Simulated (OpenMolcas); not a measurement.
# Os⁴⁺ among point charges: CASSCF and CASPT2 levels and susceptibility, part 2 of 2

Aim: the splitting of the states of Os⁴⁺ in the field of 6 point charges, its lowest levels with spin-orbit coupling and its magnetic susceptibility.

OpenMolcas 26.06; ANO-RCC-VDZP, DKH2, active space 4 electrons in 5 orbitals (5d), orbitals: per spin and parity. Surroundings: 6 point charges of -1.7 e arranged as a trigonal prism (D3h), 2.03 Å from the ion, with a polar angle of 50.6° against the regular 49.1°.

## 7. CASPT2: IPEA 0.25, imaginary shift 0.1 (closed shells correlated: 4f 5s 5p)

a.inp

```
>>> COPY JOB001 $Project.JobIph
&CASPT2
Multistate=5 1 2 3 4 5
NoMult
Frozen=23
IPEA=0.25
Imaginary=0.1
MaxIter=60
WThr=0.0 0.3 0.05
PrWF=0.5
NoMix
>>> COPY JOB002 $Project.JobIph
&CASPT2
Multistate=45 1 2 3 4 5 6 7 8 9 10 11 12 13 14 15 16 17 18 19 20 21 22
23 24 25 26 27 28 29 30 31 32 33 34 35 36 37 38 39 40 41 42 43 44 45
NoMult
Frozen=23
IPEA=0.25
Imaginary=0.1
MaxIter=60
WThr=0.0 0.3 0.05
PrWF=0.5
NoMix
>>> COPY JOB003 $Project.JobIph
&CASPT2
Multistate=50 1 2 3 4 5 6 7 8 9 10 11 12 13 14 15 16 17 18 19 20 21 22
23 24 25 26 27 28 29 30 31 32 33 34 35 36 37 38 39 40 41 42 43 44 45 46
47 48 49 50
NoMult
Frozen=23
IPEA=0.25
Imaginary=0.1
MaxIter=60
WThr=0.0 0.3 0.05
PrWF=0.5
NoMix
```

The run is started by

```bash
> OMP_NUM_THREADS=1 MOLCAS_MEM=1689 MOLCAS_PROJECT=a pymolcas a.inp > a.log
```

The program printed:

```text
Orbital specifications:
      -----------------------

      Symmetry species                           1
                                                 a
      Frozen orbitals                           23
      Inactive orbitals                         11
      Active orbitals                            5
      Secondary orbitals                        29
      Deleted orbitals                           0
      Number of basis functions                 68
Type of calculation                        SS-CASPT2
      Fock operator                              state-specific
      IPEA shift                                 0.25
      Real shift                                 0.00
      Imaginary shift                            0.10
      The input orbitals will be transformed to quasi-canonical
Reference energy:      -17244.9419529223
      E2 (Non-variational):      -0.6785399203
      Shift correction:          -0.0000951338
      E2 (Variational):          -0.6786350540
      Total energy:          -17245.6205879763
      Residual norm:              0.0000002011
      Reference weight:           0.93668
      Contributions to the CASPT2 correlation energy
      Active & Virtual Only:         -0.0216836167
      One Inactive Excited:          -0.1496070183
      Two Inactive Excited:          -0.5072492853
Reference energy:      -17244.9419529190
      E2 (Non-variational):      -0.6785397914
      Shift correction:          -0.0000951249
      E2 (Variational):          -0.6786349163
      Total energy:          -17245.6205878353
      Residual norm:              0.0000002008
      Reference weight:           0.93668
      Contributions to the CASPT2 correlation energy
      Active & Virtual Only:         -0.0216835340
      One Inactive Excited:          -0.1496070484
      Two Inactive Excited:          -0.5072492090
::    CASPT2 Root  1     Total energy: -17245.62058798
::    CASPT2 Root  2     Total energy: -17245.62058784
::    CASPT2 Root  3     Total energy: -17245.59465652
::    CASPT2 Root  4     Total energy: -17245.58080249
::    CASPT2 Root  5     Total energy: -17245.58148227
Orbital specifications:
      -----------------------

      Symmetry species                           1
                                                 a
      Frozen orbitals                           23
      Inactive orbitals                         11
      Active orbitals                            5
      Secondary orbitals                        29
      Deleted orbitals                           0
      Number of basis functions                 68
Type of calculation                        SS-CASPT2
      Fock operator                              state-specific
      IPEA shift                                 0.25
      Real shift                                 0.00
      Imaginary shift                            0.10
      The input orbitals will be transformed to quasi-canonical
Reference energy:      -17244.8782804488
      E2 (Non-variational):      -0.6811442466
      Shift correction:          -0.0001096583
      E2 (Variational):          -0.6812539049
      Total energy:          -17245.5595343537
      Residual norm:              0.0000007730
      Reference weight:           0.93537
      Contributions to the CASPT2 correlation energy
      Active & Virtual Only:         -0.0254493936
      One Inactive Excited:          -0.1462992332
      Two Inactive Excited:          -0.5093956198
Reference energy:      -17244.8693492107
      E2 (Non-variational):      -0.6839087812
      Shift correction:          -0.0001365467
      E2 (Variational):          -0.6840453279
      Total energy:          -17245.5533945386
      Residual norm:              0.0000001027
      Reference weight:           0.93389
      Contributions to the CASPT2 correlation energy
      Active & Virtual Only:         -0.0260843271
      One Inactive Excited:          -0.1486131074
      Two Inactive Excited:          -0.5092113467
::    CASPT2 Root  1     Total energy: -17245.55953435
::    CASPT2 Root  2     Total energy: -17245.55339454
::    CASPT2 Root  3     Total energy: -17245.55339804
::    CASPT2 Root  4     Total energy: -17245.54398211
::    CASPT2 Root  5     Total energy: -17245.54397150
::    CASPT2 Root  6     Total energy: -17245.53929762
::    CASPT2 Root  7     Total energy: -17245.53928322
::    CASPT2 Root  8     Total energy: -17245.53895704
::    CASPT2 Root  9     Total energy: -17245.53889768
::    CASPT2 Root 10     Total energy: -17245.54066857
::    CASPT2 Root 11     Total energy: -17245.54065865
::    CASPT2 Root 12     Total energy: -17245.53174495
::    CASPT2 Root 13     Total energy: -17245.53146856
::    CASPT2 Root 14     Total energy: -17245.52849956
::    CASPT2 Root 15     Total energy: -17245.52849264
::    CASPT2 Root 16     Total energy: -17245.51442056
::    CASPT2 Root 17     Total energy: -17245.51457230
::    CASPT2 Root 18     Total energy: -17245.51441420
::    CASPT2 Root 19     Total energy: -17245.50802716
::    CASPT2 Root 20     Total energy: -17245.50797408
::    CASPT2 Root 21     Total energy: -17245.50446996
::    CASPT2 Root 22     Total energy: -17245.49908197
::    CASPT2 Root 23     Total energy: -17245.49905737
::    CASPT2 Root 24     Total energy: -17245.49695535
::    CASPT2 Root 25     Total energy: -17245.49259261
::    CASPT2 Root 26     Total energy: -17245.49265272
::    CASPT2 Root 27     Total energy: -17245.49107542
::    CASPT2 Root 28     Total energy: -17245.49084132
::    CASPT2 Root 29     Total energy: -17245.49563977
::    CASPT2 Root 30     Total energy: -17245.49564090
Orbital specifications:
      -----------------------

      Symmetry species                           1
                                                 a
      Frozen orbitals                           23
      Inactive orbitals                         11
      Active orbitals                            5
      Secondary orbitals                        29
      Deleted orbitals                           0
      Number of basis functions                 68
Type of calculation                        SS-CASPT2
      Fock operator                              state-specific
      IPEA shift                                 0.25
      Real shift                                 0.00
      Imaginary shift                            0.10
      The input orbitals will be transformed to quasi-canonical
Reference energy:      -17244.8433403468
      E2 (Non-variational):      -0.6821694098
      Shift correction:          -0.0001045857
      E2 (Variational):          -0.6822739955
      Total energy:          -17245.5256143423
      Residual norm:              0.0000004386
      Reference weight:           0.93546
      Contributions to the CASPT2 correlation energy
      Active & Virtual Only:         -0.0242517789
      One Inactive Excited:          -0.1500228614
      Two Inactive Excited:          -0.5078947695
Reference energy:      -17244.8433403467
      E2 (Non-variational):      -0.6822706009
      Shift correction:          -0.0001050404
      E2 (Variational):          -0.6823756413
      Total energy:          -17245.5257159880
      Residual norm:              0.0000004373
      Reference weight:           0.93540
      Contributions to the CASPT2 correlation energy
      Active & Virtual Only:         -0.0243656635
      One Inactive Excited:          -0.1500135399
      Two Inactive Excited:          -0.5078913975
::    CASPT2 Root  1     Total energy: -17245.52561434
::    CASPT2 Root  2     Total energy: -17245.52571599
::    CASPT2 Root  3     Total energy: -17245.52492819
::    CASPT2 Root  4     Total energy: -17245.50672162
::    CASPT2 Root  5     Total energy: -17245.50671885
::    CASPT2 Root  6     Total energy: -17245.50264674
::    CASPT2 Root  7     Total energy: -17245.50237628
::    CASPT2 Root  8     Total energy: -17245.50226824
::    CASPT2 Root  9     Total energy: -17245.50226227
::    CASPT2 Root 10     Total energy: -17245.50150785
::    CASPT2 Root 11     Total energy: -17245.50160788
::    CASPT2 Root 12     Total energy: -17245.47876207
::    CASPT2 Root 13     Total energy: -17245.47899202
::    CASPT2 Root 14     Total energy: -17245.48205485
::    CASPT2 Root 15     Total energy: -17245.48204217
::    CASPT2 Root 16     Total energy: -17245.48250811
::    CASPT2 Root 17     Total energy: -17245.48191073
::    CASPT2 Root 18     Total energy: -17245.46971085
::    CASPT2 Root 19     Total energy: -17245.47067109
::    CASPT2 Root 20     Total energy: -17245.47091312
::    CASPT2 Root 21     Total energy: -17245.46759729
::    CASPT2 Root 22     Total energy: -17245.46758509
::    CASPT2 Root 23     Total energy: -17245.46712766
::    CASPT2 Root 24     Total energy: -17245.46710908
::    CASPT2 Root 25     Total energy: -17245.46805691
::    CASPT2 Root 26     Total energy: -17245.46804496
::    CASPT2 Root 27     Total energy: -17245.46451005
::    CASPT2 Root 28     Total energy: -17245.43924836
::    CASPT2 Root 29     Total energy: -17245.43911134
::    CASPT2 Root 30     Total energy: -17245.42857197
```

This run: 37 s of run time, 1 thread of Arm Neoverse V1, shared host.

SS-CASPT2: lowest energy less the reference's lowest, -0.6786 hartree; reference weights 0.922 to 0.937.

Spin-free states, with their symmetry labels:

```csv
state,degeneracy,E (cm-1),free-ion L (%)
5E,2,0,D (100)
5A1,1,5691,D (100)
5E,2,8657,D (100)
3A2,1,13400,H (54)
3E,2,14747,G (40)
3E,2,16814,H (100)
3E,2,17541,P (51)
3E,2,17843,H (84)
3A1,1,17916,H (53)
3A2,1,17929,H (54)
3A2,1,19499,G (53)
3A1,1,19559,G (51)
3E,2,20212,G (53)
1E,2,20833,I (67)
1A1,1,20995,G (79)
3E,2,23284,H (89)
3A2,1,23302,P (62)
3E,2,24710,H (46)
1E,2,24991,I (100)
3A2,1,25485,H (45)
1A2,1,25885,I (84)
1A1,1,25944,I (84)
1E,2,25969,G (95)
1E,2,26124,I (51)
```

With spin-orbit coupling:

```
E (cm-1)  Degeneracy  Label  2S+1               g
       0           1     A1     5                
    3830           2      E     5  0.00 0.00 3.99
    5910           1     A2     5                
    7480           2      E     5  0.00 0.00 3.67
    8220           2      E     5  0.00 0.00 6.01
    9910           1     A1     5                
    9910           1     A2     5                
   12440           1     A1     5                
   13450           1     A2     5                
   13680           2      E     5  0.00 0.00 6.89
   14670           2      E     5  0.00 0.00 3.44
   14740           1     A1     5                
   15890           2      E     5  0.00 0.00 0.58
   16410           2      E     3  0.00 0.00 9.48
   17120           2      E     5  0.00 0.00 3.78
   17970           1     A1     5                
   17990           1     A2     5                
   18460           1     A1     5                
   20140           1     A2     3                
   20150           1     A1     3                
   20500           2      E     3  0.00 0.00 4.82
   22200           2      E     3  0.00 0.00 8.62
   22330           2      E     3  0.00 0.00 2.71
   23270           1     A1     3
```

Powder χT (cm³ K/mol): 0.00 at 2 K, 0.00 at 5 K, 0.00 at 10 K, 0.01 at 20 K, 0.01 at 50 K, 0.03 at 100 K, 0.04 at 150 K, 0.05 at 200 K, 0.06 at 250 K, 0.08 at 300 K.

## 8. The methods side by side

A. CASSCF
B. SS-CASPT2, IPEA 0.25, imaginary shift 0.1 (closed shells correlated: 4f 5s 5p)

```
method  ground state  first state of that spin (cm-1)  first gap with spin-orbit (cm-1)  χT at 300 K
     A            5E                         5A1 5457                            3405.4         0.09
     B            5E                         5A1 5691                            3830.9         0.08
```

## 9. Outcome

The summary covers parts 1 to 2.

| quantity | value |
| --- | --- |
| method | SS-CASPT2, IPEA 0.25, imaginary shift 0.1 (closed shells correlated: 4f 5s 5p) |
| spin-free ground state | 5E, 2-fold in its orbital part |
| first state of the same spin within the active space | 5A1 at 5690 cm⁻¹ |
| lowest level | 1-fold A1 |
| next level | 3830.9 cm⁻¹ |
| χT at 300 K | 0.08 cm³ K/mol |
| effective moment at 300 K | 0.79 μB |

Cost by method:

| method | time of its own steps | time with the reference |
| --- | --- | --- |
| A. CASSCF | 29 s | 29 s |
| B. SS-CASPT2, IPEA 0.25, imaginary shift 0.1, +4f 5s 5p | 37 s | 66 s |

Times are of one thread on a shared host.

**Reading.** The spin-free ground state (5E) comes to 100 % from free-ion D terms and keeps the highest spin of the shell. χT at 300 K is 0.08, against 3.01 cm³ K/mol for the spin alone, so spin-orbit coupling lowers it. An active space of the d shell alone favours high spin; real ions in strong fields can be low spin. CASPT2 does not keep the components of a term degenerate, and the means are used. The field of point charges can differ much from that of real complexes. With metal d orbitals alone active, the gaps between spin states are rough; where two lie within a few thousand cm-1, their order is open. Point charges carry no covalency, so the field is a model and not that of real ligands.
